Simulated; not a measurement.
# C₅H₁₂O₂: one molecule under many settings, part 2 of 2

Gaussian basis; the settings change from run to run. Earlier steps stand in the parts before.

## Step 9: B97/aug-cc-pVTZ

This run has coordinates scaled by 0.96, density fitting with def2-universal-jkfit.

Input file in.yaml:

```yaml
crystal:
  periodic: [false, false, false]
  atoms:
    - {symbol: C, position_ang: [-1.722245, -2.462685, -0.926917]}
    - {symbol: C, position_ang: [-0.907544, -1.442976, -0.304906]}
    - {symbol: O, position_ang: [-0.272455, -0.745810, -1.284374]}
    - {symbol: C, position_ang: [0.582632, 0.150643, -0.832071]}
    - {symbol: O, position_ang: [-0.084533, 1.161013, -0.240792]}
    - {symbol: C, position_ang: [0.726024, 2.087266, 0.323444]}
    - {symbol: C, position_ang: [1.179676, 1.718445, 1.656439]}
    - {symbol: H, position_ang: [-1.131968, -3.116382, -1.495034]}
    - {symbol: H, position_ang: [-2.226926, -3.019573, -0.195820]}
    - {symbol: H, position_ang: [-2.434345, -2.027141, -1.560489]}
    - {symbol: H, position_ang: [-1.496547, -0.790926, 0.272297]}
    - {symbol: H, position_ang: [-0.187305, -1.876008, 0.335573]}
    - {symbol: H, position_ang: [1.259049, -0.290478, -0.144117]}
    - {symbol: H, position_ang: [1.119130, 0.510349, -1.665569]}
    - {symbol: H, position_ang: [0.161668, 2.970251, 0.369703]}
    - {symbol: H, position_ang: [1.550631, 2.280600, -0.307576]}
    - {symbol: H, position_ang: [0.358626, 1.541793, 2.283615]}
    - {symbol: H, position_ang: [1.776083, 0.856498, 1.645229]}
    - {symbol: H, position_ang: [1.750339, 2.495117, 2.071375]}
basis:
  gaussian: {orbitals: aug-cc-pVTZ, fitting: {mean_field: def2-universal-jkfit}}
hamiltonian: {xc: {name: B97}}
output: {forces: true}
```

The run is started by

```bash
$ dft run in.yaml --threads 2 --pin off --events-out ev --progress --plain --max-ram 32768MiB --backend cuda --devices 0, --max-vram 18GiB
```

The program printed (excerpt; [...] marks lines left out):

```text
Functional definition: B97
  name "B97"
  cite "Becke, J. Chem. Phys. 107, 8554 (1997) doi:10.1063/1.475007"
[...]
      + integral(e_c_pw_opposite_spin*poly(b97_u_opposite, cos0, cos1, cos2))
745 factors; integrals over basis functions are off by at most 8.9e-1 eV
[...]
mean field -9473.78424529 eV, -348.1551494527 hartree, gradient 1.6e-5 eV, S^2 0.000000; 0 other end points of the search recorded, 0 dependent functions left out
[...]
reference -9473.78429370 eV, -348.1551512317 hartree; 29, 29 occupied and 569, 569 virtual orbitals, 745 factors
Total energy: -9473.78429370 eV, -348.1551512317 hartree
Atom 0 at    -1.722245    -2.462685    -0.926917 Å, force    -0.492157    -0.608781    -0.114459 eV/Å
Atom 1 at    -0.907544    -1.442976    -0.304906 Å, force    -0.178853    -0.137868     0.629713 eV/Å
[...]
Atom 9 at    -2.434345    -2.027141    -1.560489 Å, force    -1.177574     0.647665    -1.035933 eV/Å
Atom 10 at    -1.496547    -0.790926     0.272297 Å, force    -0.973733     0.987304     1.035594 eV/Å
Atom 11 at    -0.187305    -1.876008     0.335573 Å, force     1.103410    -0.698008     1.109676 eV/Å
Atom 12 at     1.259049    -0.290478    -0.144117 Å, force     1.185848    -0.719170     1.020100 eV/Å
Atom 13 at     1.119130     0.510349    -1.665569 Å, force     1.034318     0.601387    -1.323441 eV/Å
Atom 14 at     0.161668     2.970251     0.369703 Å, force    -0.814021     1.556118     0.082918 eV/Å
Atom 15 at     1.550631     2.280600    -0.307576 Å, force     1.320777     0.415713    -1.005620 eV/Å
Atom 16 at     0.358626     1.541793     2.283615 Å, force    -1.291632    -0.282765     1.064744 eV/Å
Atom 17 at     1.776083     0.856498     1.645229 Å, force     0.971894    -1.364413     0.062296 eV/Å
Atom 18 at     1.750339     2.495117     2.071375 Å, force     0.925997     1.202364     0.731574 eV/Å
Dipole moment:     0.221448     0.029914     0.271322 e Å
```

It took 8 s on 1 × H100 (card shared with other runs) with 2 threads of AMD EPYC 7R13, shared host; peak host memory 1.2 GiB.

Largest force 2.914 eV/Å, dipole 1.69 D.

## Step 10: LC-wPBE/cc-pVTZ-DK

Set apart from the defaults: unrestricted orbitals, the search for lower states set to off.

Input file in.yaml:

```yaml
crystal:
  periodic: [false, false, false]
  atoms:
    - {symbol: C, position_ang: [-1.794005, -2.565297, -0.965539]}
    - {symbol: C, position_ang: [-0.945358, -1.503100, -0.317611]}
    - {symbol: O, position_ang: [-0.283808, -0.776886, -1.337890]}
    - {symbol: C, position_ang: [0.606909, 0.156920, -0.866740]}
    - {symbol: O, position_ang: [-0.088055, 1.209389, -0.250825]}
    - {symbol: C, position_ang: [0.756275, 2.174235, 0.336921]}
    - {symbol: C, position_ang: [1.228829, 1.790047, 1.725458]}
    - {symbol: H, position_ang: [-1.179133, -3.246231, -1.557327]}
    - {symbol: H, position_ang: [-2.319714, -3.145389, -0.203979]}
    - {symbol: H, position_ang: [-2.535776, -2.111606, -1.625509]}
    - {symbol: H, position_ang: [-1.558903, -0.823881, 0.283643]}
    - {symbol: H, position_ang: [-0.195109, -1.954175, 0.349555]}
    - {symbol: H, position_ang: [1.311510, -0.302582, -0.150122]}
    - {symbol: H, position_ang: [1.165761, 0.531614, -1.734968]}
    - {symbol: H, position_ang: [0.168404, 3.094012, 0.385108]}
    - {symbol: H, position_ang: [1.615241, 2.375625, -0.320392]}
    - {symbol: H, position_ang: [0.373568, 1.606035, 2.378766]}
    - {symbol: H, position_ang: [1.850087, 0.892185, 1.713780]}
    - {symbol: H, position_ang: [1.823270, 2.599081, 2.157682]}
basis:
  gaussian: {orbitals: cc-pVTZ-DK}
magnetization: {spin_polarized: true, initial_magnetization: 0}
hamiltonian: {xc: {name: LC-wPBE}}
scf: {lower_state_search: off}
output: {forces: true}
```

Same command.

The program printed (excerpt; [...] marks lines left out):

```text
Functional definition: LC-wPBE
  name "LC-wPBE"
  cite "Vydrov & Scuseria, J. Chem. Phys. 125, 234109 (2006) doi:10.1063/1.2409292"
  cite "Heyd & Scuseria, J. Chem. Phys. 120, 7274 (2004) doi:10.1063/1.1668634"
  cite "Ernzerhof & Perdew, J. Chem. Phys. 109, 3313 (1998) doi:10.1063/1.476928"
  cite "Perdew, Burke & Ernzerhof, Phys. Rev. Lett. 77, 3865 (1996) doi:10.1103/PhysRevLett.77.3865"
  parent pbe
[...]
1879 factors; their error is unknown
620 factors; integrals over basis functions are off by at most 2.1e-5 eV
[...]
mean field -9477.32603699 eV, -348.2853078972 hartree, gradient 5.9e-6 eV, S^2 0.000000; 0 other end points of the search recorded, 0 dependent functions left out
[...]
reference -9477.32603700 eV, -348.2853078975 hartree; 29, 29 occupied and 349, 349 virtual orbitals, 1879 factors
Total energy: -9477.32603700 eV, -348.2853078975 hartree
Relativity: scalar
[...]
Atom 11 at    -0.195109    -1.954175     0.349555 Å, force    -0.064095     0.030496    -0.062792 eV/Å
Atom 12 at     1.311510    -0.302582    -0.150122 Å, force    -0.064143     0.038052    -0.053449 eV/Å
Atom 13 at     1.165761     0.531614    -1.734968 Å, force    -0.039375    -0.022825     0.070075 eV/Å
Atom 14 at     0.168404     3.094012     0.385108 Å, force     0.050506    -0.067406     0.003586 eV/Å
Atom 15 at     1.615241     2.375625    -0.320392 Å, force    -0.072997    -0.025123     0.050829 eV/Å
Atom 16 at     0.373568     1.606035     2.378766 Å, force     0.061586     0.016377    -0.057303 eV/Å
Atom 17 at     1.850087     0.892185     1.713780 Å, force    -0.047410     0.069045    -0.004549 eV/Å
Atom 18 at     1.823270     2.599081     2.157682 Å, force    -0.047453    -0.061340    -0.036995 eV/Å
Dipole moment:     0.255280     0.028683     0.293877 e Å
Checks for a lower state left out: stability, starts, cluster_reference, orbital_swaps, neighbouring_geometries, increment
```

It took 9 s on 1 × H100 (card shared with other runs) with 2 threads of AMD EPYC 7R13, shared host; peak host memory 0.98 GiB.

Largest force 0.113 eV/Å, dipole 1.87 D, ⟨S²⟩ 0.000.

## Step 11: The runs in one table

```
             level  charge  multiplicity               geometry  functions  energy (eV)   time
 revPBE/def2-mTZVP       0             1                relaxed        179    -9475.487  3.6 s
 BLYP/x2c-TZVPPall       0             1                relaxed        385    -9480.090  3.7 s
   CAM-B3LYP/6-31G       0             1                relaxed         87    -9466.664  2.9 s
B3LYP/ANO-RCC-VTZP       0             3                relaxed        378    -9477.426   26 s
    BLYP/6-31++G**       1             2  relaxed, point charge        205    -9460.233   63 s
   B3LYP/def2-TZVP      -1             2                relaxed        289    -9476.820   11 s
 B3LYP5/cc-pVTZ-DK       0             1                 shaken        378    -9473.231  4.7 s
   B97/aug-cc-pVTZ       0             1                 scaled        598    -9473.784    8 s
LC-wPBE/cc-pVTZ-DK       0             1                relaxed        378    -9477.326    9 s
```

## Step 12: Summary of results

What follows sums up all 2 parts.

| quantity | value |
| --- | --- |
| runs | 9 |
| quickest | CAM-B3LYP/6-31G, 2.9 s |
| slowest | BLYP/6-31++G**, 63 s |
| spread of total energies, same state and geometry | 13.4 eV |
| dipole, same state and geometry | 1.68 to 2.39 D |

**Reading.** Run time spans a factor of 22, from CAM-B3LYP/6-31G to BLYP/6-31++G**. The jobs differ in tasks and options as well as level. Total energies at one charge and spin differ by 13 eV between levels, so only differences within one level mean anything. At the PBE0-D4/def2-TZVP geometry and in the same state, the sound runs without point charges leave forces up to 1.33 eV/Å (CAM-B3LYP/6-31G), against 2.9 eV/Å where the atoms were moved. At that geometry and state the dipole changes by 42 % between the lowest and highest value.
